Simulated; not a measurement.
**C₂H₃BCl₃N: one molecule under many settings**

Aim: run C₂H₃BCl₃N under a spread of inputs, and see what each costs and gives.

Computed with an electronic-structure code, Gaussian basis. Level: the settings change from run to run.

## (1) The molecule

An earlier PBE0-D4 in a triple-zeta def2 set relaxation fixed the geometry.

SMILES `CC#[N+][B-](Cl)(Cl)Cl`, 10 atoms, charge 0, spin multiplicity 1.

Atoms are counted from 1 here; the program's logs count them from 0.

Bond lengths: C1–C2 1.438 Å, C1–H8 1.091 Å, C1–H9 1.091 Å, C1–H10 1.091 Å, C2–N3 1.139 Å, N3–B4 1.579 Å, B4–Cl5 1.823 Å, B4–Cl6 1.823 Å, B4–Cl7 1.823 Å. Angles: C2–C1–H8 109.5°, C2–C1–H9 109.5°, C2–C1–H10 109.5°, H8–C1–H9 109.5°, H8–C1–H10 109.5°, H9–C1–H10 109.5°, C1–C2–N3 180.0°, C2–N3–B4 179.9°, N3–B4–Cl5 105.1°, N3–B4–Cl6 105.0°, N3–B4–Cl7 105.0°, Cl5–B4–Cl6 113.5°, Cl5–B4–Cl7 113.5°, Cl6–B4–Cl7 113.5°.

## (2) LC-wPBE/STO-3G

Set apart from the defaults: charge -1, multiplicity 2, restricted open-shell orbitals.

in.yaml

```yaml
crystal:
  periodic: [false, false, false]
  atoms:
    - {symbol: C, position_ang: [0.761321, -1.375764, 1.397372]}
    - {symbol: C, position_ang: [0.245577, -0.435468, 0.438925]}
    - {symbol: N, position_ang: [-0.162942, 0.308995, -0.319967]}
    - {symbol: B, position_ang: [-0.731212, 1.341043, -1.371835]}
    - {symbol: Cl, position_ang: [0.529253, 2.653832, -1.475528]}
    - {symbol: Cl, position_ang: [-2.315396, 1.907626, -0.670048]}
    - {symbol: Cl, position_ang: [-0.918514, 0.389044, -2.915092]}
    - {symbol: H, position_ang: [1.299244, -2.169011, 0.875437]}
    - {symbol: H, position_ang: [1.441168, -0.863269, 2.080117]}
    - {symbol: H, position_ang: [-0.065401, -1.808225, 1.963517]}
basis:
  gaussian: {orbitals: STO-3G}
total_charge: -1
magnetization: {spin_polarized: false, initial_magnetization: 1}
hamiltonian: {xc: {name: LC-wPBE}}
output: {forces: true}
```

The run is started by

```console
dft run in.yaml --threads 4 --pin off --events-out ev --progress --plain --max-ram 11315MiB
```

The log of the run, shortened:

```text
Functional definition: LC-wPBE
  name "LC-wPBE"
  cite "Vydrov & Scuseria, J. Chem. Phys. 125, 234109 (2006) doi:10.1063/1.2409292"
  cite "Heyd & Scuseria, J. Chem. Phys. 120, 7274 (2004) doi:10.1063/1.1668634"
  cite "Ernzerhof & Perdew, J. Chem. Phys. 109, 3313 (1998) doi:10.1063/1.476928"
  cite "Perdew, Burke & Ernzerhof, Phys. Rev. Lett. 77, 3865 (1996) doi:10.1103/PhysRevLett.77.3865"
  parent pbe
[...]
621 factors; integrals over basis functions are off by at most 2.6e-5 eV
277 factors; integrals over basis functions are off by at most 3.0e-6 eV
[...]
mean field -41380.74796190 eV, -1520.7144387213 hartree, gradient 7.7e-10 eV, S^2 0.750000; 2 other end points of the search recorded, 0 dependent functions left out
[...]
reference -41380.74796190 eV, -1520.7144387215 hartree; 40, 39 occupied and 10, 11 virtual orbitals, 621 factors
Total energy: -41380.74796190 eV, -1520.7144387215 hartree
Atom 0 at     0.761321    -1.375764     1.397372 Å, force    -0.228845     0.583824    -0.567525 eV/Å
Atom 1 at     0.245577    -0.435468     0.438925 Å, force     4.166505    -8.545998     8.519524 eV/Å
Atom 2 at    -0.162942     0.308995    -0.319967 Å, force    -5.929526    10.754002   -10.532738 eV/Å
Atom 3 at    -0.731212     1.341043    -1.371835 Å, force     1.737011    -3.217537     3.628425 eV/Å
Atom 4 at     0.529253     2.653832    -1.475528 Å, force     0.776173     1.328969    -0.602895 eV/Å
Atom 5 at    -2.315396     1.907626    -0.670048 Å, force    -1.208283     0.610964     0.096258 eV/Å
Atom 6 at    -0.918514     0.389044    -2.915092 Å, force    -0.402234    -0.280262    -1.920529 eV/Å
Atom 7 at     1.299244    -2.169011     0.875437 Å, force     0.504662    -0.719448     0.220940 eV/Å
Atom 8 at     1.441168    -0.863269     2.080117 Å, force     0.692950    -0.326567     0.912029 eV/Å
Atom 9 at    -0.065401    -1.808225     1.963517 Å, force    -0.108414    -0.187946     0.246511 eV/Å
Dipole moment:     0.174611    -0.369176     0.389405 e Å
```

Run time: 23 s. Hardware: 4 threads of Arm Neoverse V1, shared host.

Largest force 16.179 eV/Å.

## (3) wB97/pcseg-2

This run has unrestricted orbitals, the search for lower states set to full.

in.yaml: that of step 2 with these lines changed.

```diff
@@ -14,6 +14,6 @@
 basis:
-  gaussian: {orbitals: STO-3G}
-total_charge: -1
-magnetization: {spin_polarized: false, initial_magnetization: 1}
-hamiltonian: {xc: {name: LC-wPBE}}
+  gaussian: {orbitals: pcseg-2}
+magnetization: {spin_polarized: true, initial_magnetization: 0}
+hamiltonian: {xc: {name: wB97}}
+scf: {lower_state_search: full}
 output: {forces: true}
```

Same command.

The log of the run, shortened:

```text
Functional definition: wB97
  name "wB97"
  cite "Chai & Head-Gordon, J. Chem. Phys. 128, 084106 (2008) doi:10.1063/1.2834918"
  cite "Becke, J. Chem. Phys. 107, 8554 (1997) doi:10.1063/1.475007"
[...]
  # The coefficients of nought are those of the uniform gas.
[...]
      + integral(e_c_pw_opposite_spin*poly(b97_u_opposite, 1, cos1, cos2, cos3, cos4))
1616 factors; their error is unknown
393 factors; integrals over basis functions are off by at most 8.9e-5 eV
[...]
mean field -41862.73528665 eV, -1538.4271462032 hartree, gradient 3.2e-5 eV, S^2 0.000000; 0 other end points of the search recorded, 0 dependent functions left out
[...]
reference -41862.73527367 eV, -1538.4271457263 hartree; 39, 39 occupied and 225, 225 virtual orbitals, 1616 factors
Total energy: -41862.73527367 eV, -1538.4271457263 hartree
Atom 0 at     0.761321    -1.375764     1.397372 Å, force     0.190441    -0.347576     0.353947 eV/Å
Atom 1 at     0.245577    -0.435468     0.438925 Å, force    -0.231021     0.422226    -0.430646 eV/Å
Atom 2 at    -0.162942     0.308995    -0.319967 Å, force     0.257052    -0.469875     0.479271 eV/Å
Atom 3 at    -0.731212     1.341043    -1.371835 Å, force    -0.166156     0.302431    -0.308275 eV/Å
Atom 4 at     0.529253     2.653832    -1.475528 Å, force    -0.034009    -0.013935    -0.011109 eV/Å
Atom 5 at    -2.315396     1.907626    -0.670048 Å, force     0.025586     0.001382    -0.028739 eV/Å
Atom 6 at    -0.918514     0.389044    -2.915092 Å, force    -0.002901     0.033487     0.018396 eV/Å
Atom 7 at     1.299244    -2.169011     0.875437 Å, force    -0.034793     0.052148     0.014835 eV/Å
Atom 8 at     1.441168    -0.863269     2.080117 Å, force    -0.040351    -0.014641    -0.047339 eV/Å
Atom 9 at    -0.065401    -1.808225     1.963517 Å, force     0.036151     0.034353    -0.040342 eV/Å
Dipole moment:     0.748523    -1.361720     1.387961 e Å
```

It took 20 s on 4 threads of Arm Neoverse V1, shared host; peak memory 0.79 GiB.

Largest force 0.719 eV/Å, dipole 10.01 D, ⟨S²⟩ 0.000.

## (4) r2SCANh/6-31G

Options: a point charge of 0.50 e beside it, D3(BJ) with three-body dispersion.

in.yaml: that of step 3 with these lines changed.

```diff
@@ -14,6 +14,4 @@
 basis:
-  gaussian: {orbitals: pcseg-2}
-magnetization: {spin_polarized: true, initial_magnetization: 0}
-hamiltonian: {xc: {name: wB97}}
-scf: {lower_state_search: full}
+  gaussian: {orbitals: 6-31G, point_charges: [{charge: 0.50, position_ang: [5.065, 0.190, -0.750]}]}
+hamiltonian: {xc: {name: r2SCANh}, dispersion: d3bjatm}
 output: {forces: true}
```

Launched as before.

The log of the run, shortened:

```text
Functional definition: r2SCANh
  name "r2SCANh"
  cite "Bursch, Neugebauer, Ehlert & Grimme, J. Chem. Phys. 156, 134105 (2022) doi:10.1063/5.0086040"
  cite "Furness, Kaplan, Ning, Perdew & Sun, J. Phys. Chem. Lett. 11, 8208 (2020) doi:10.1021/acs.jpclett.0c02405"
  cite "Furness, Kaplan, Ning, Perdew & Sun, J. Phys. Chem. Lett. 11, 9248 (2020) doi:10.1021/acs.jpclett.0c03077"
  parent r2scan
[...]
1028 factors; integrals over basis functions are off by at most 1.8e-4 eV
[...]
mean field -41850.78058487 eV, -1537.9878190160 hartree, gradient 3.6e-5 eV, S^2 0.000000; 0 other end points of the search recorded, 0 dependent functions left out
[...]
reference -41850.78059281 eV, -1537.9878193080 hartree; 39, 39 occupied and 42, 42 virtual orbitals, 1028 factors
Total energy: -41850.87518330 eV, -1537.9912954441 hartree
Atom 0 at     0.761321    -1.375764     1.397372 Å, force    -0.000749     0.061390    -0.070094 eV/Å
Atom 1 at     0.245577    -0.435468     0.438925 Å, force     0.774230    -1.542732     1.580296 eV/Å
Atom 2 at    -0.162942     0.308995    -0.319967 Å, force    -0.850111     1.644899    -1.671206 eV/Å
Atom 3 at    -0.731212     1.341043    -1.371835 Å, force    -0.002815    -0.496313     0.479266 eV/Å
Atom 4 at     0.529253     2.653832    -1.475528 Å, force     0.884206     0.794066    -0.038833 eV/Å
Atom 5 at    -2.315396     1.907626    -0.670048 Å, force    -0.822580     0.302749     0.395017 eV/Å
Atom 6 at    -0.918514     0.389044    -2.915092 Å, force    -0.048998    -0.570588    -0.884464 eV/Å
Atom 7 at     1.299244    -2.169011     0.875437 Å, force    -0.000853    -0.122147     0.067700 eV/Å
Atom 8 at     1.441168    -0.863269     2.080117 Å, force     0.006670    -0.057448     0.125601 eV/Å
Atom 9 at    -0.065401    -1.808225     1.963517 Å, force     0.030887    -0.079393     0.084257 eV/Å
Dipole moment:     0.661455    -1.393072     1.420578 e Å
```

It took 3.2 s on 4 threads of Arm Neoverse V1, shared host.

Largest force 2.494 eV/Å, dipole 10.07 D.

## (5) BLYP/def2-TZVPD

This run has D4 dispersion.

in.yaml: that of step 4 with these lines changed.

```diff
@@ -14,4 +14,3 @@
 basis:
-  gaussian: {orbitals: 6-31G, point_charges: [{charge: 0.50, position_ang: [5.065, 0.190, -0.750]}]}
-hamiltonian: {xc: {name: r2SCANh}, dispersion: d3bjatm}
-output: {forces: true}
+  gaussian: {orbitals: def2-TZVPD}
+hamiltonian: {xc: {name: BLYP}, dispersion: d4}
```

Launched as before.

The log of the run:

```text
Functional definition: BLYP
  name "BLYP"
  cite "Becke, Phys. Rev. A 38, 3098 (1988) doi:10.1103/PhysRevA.38.3098"
  cite "Lee, Yang & Parr, Phys. Rev. B 37, 785 (1988) doi:10.1103/PhysRevB.37.785"
  parameter beta = 0.0042
  parameter a = 0.04918
  parameter b = 0.132
  parameter c = 0.2533
  parameter d = 0.349
  exchange = b88_x(beta = beta)
  correlation = lyp_c(a = a, b = b, c = c, d = d)
1685 factors; their error is unknown
mean field evaluation 1: about -41851.0439 eV, gradient 7.0e1 eV
mean field evaluation 2: about -41830.5891 eV, gradient 1.1e2 eV
mean field evaluation 4: about -41861.0771 eV, gradient 5.9e0 eV
mean field evaluation 8: about -41861.1661 eV, gradient 2.8e-1 eV
mean field evaluation 16: about -41861.1329 eV, gradient 6.2e-4 eV
mean field -41861.13286422 eV, -1538.3682582650 hartree, gradient 1.8e-5 eV, S^2 0.000000; 0 other end points of the search recorded, 0 dependent functions left out
reference -41861.13330681 eV, -1538.3682745298 hartree; 39, 39 occupied and 274, 274 virtual orbitals, 1685 factors
Total energy: -41861.83846543 eV, -1538.3941886312 hartree
```

Wall time 6 s (4 threads of Arm Neoverse V1, shared host); peak memory 0.59 GiB.

## (6) wB97X-V/6-31G

in.yaml: that of step 5 with these lines changed.

```diff
@@ -14,3 +14,4 @@
 basis:
-  gaussian: {orbitals: def2-TZVPD}
-hamiltonian: {xc: {name: BLYP}, dispersion: d4}
+  gaussian: {orbitals: 6-31G}
+hamiltonian: {xc: {name: wB97X-V}}
+output: {forces: true}
```

Same command.

The log of the run, shortened:

```text
Functional definition: wB97X-V
  name "wB97X-V"
  cite "Mardirossian & Head-Gordon, Phys. Chem. Chem. Phys. 16, 9904 (2014) doi:10.1039/C3CP54374A"
  cite "Becke, J. Chem. Phys. 107, 8554 (1997) doi:10.1063/1.475007"
  cite "Vydrov & Van Voorhis, J. Chem. Phys. 133, 244103 (2010) doi:10.1063/1.3521275"
[...]
      + integral(e_c_pw_opposite_spin*poly(b97_u_opposite, cos0, cos1)) + vv10(b, c)
1028 factors; integrals over basis functions are off by at most 1.8e-4 eV
318 factors; integrals over basis functions are off by at most 4.2e-6 eV
[...]
mean field -41849.28750829 eV, -1537.9329494638 hartree, gradient 6.7e-5 eV, S^2 0.000000; 0 other end points of the search recorded, 0 dependent functions left out
[...]
reference -41849.28750664 eV, -1537.9329494030 hartree; 39, 39 occupied and 42, 42 virtual orbitals, 1028 factors
Total energy: -41849.28750664 eV, -1537.9329494030 hartree
Atom 0 at     0.761321    -1.375764     1.397372 Å, force     0.118314    -0.216101     0.219863 eV/Å
Atom 1 at     0.245577    -0.435468     0.438925 Å, force     0.511720    -0.930457     0.948212 eV/Å
Atom 2 at    -0.162942     0.308995    -0.319967 Å, force    -0.630243     1.145689    -1.167666 eV/Å
Atom 3 at    -0.731212     1.341043    -1.371835 Å, force     0.173387    -0.313018     0.319114 eV/Å
Atom 4 at     0.529253     2.653832    -1.475528 Å, force     0.687131     0.732300    -0.067255 eV/Å
Atom 5 at    -2.315396     1.907626    -0.670048 Å, force    -0.877047     0.321845     0.374867 eV/Å
Atom 6 at    -0.918514     0.389044    -2.915092 Å, force    -0.108366    -0.512881    -0.859414 eV/Å
Atom 7 at     1.299244    -2.169011     0.875437 Å, force     0.067942    -0.112834     0.026823 eV/Å
Atom 8 at     1.441168    -0.863269     2.080117 Å, force     0.078714    -0.026165     0.106139 eV/Å
Atom 9 at    -0.065401    -1.808225     1.963517 Å, force    -0.021553    -0.088379     0.099317 eV/Å
Dipole moment:     0.788947    -1.435190     1.462847 e Å
```

Wall time 6 s (4 threads of Arm Neoverse V1, shared host); peak memory 0.3 GiB.

Largest force 1.753 eV/Å, dipole 10.55 D.

(Part 1 of 2 ends here.)
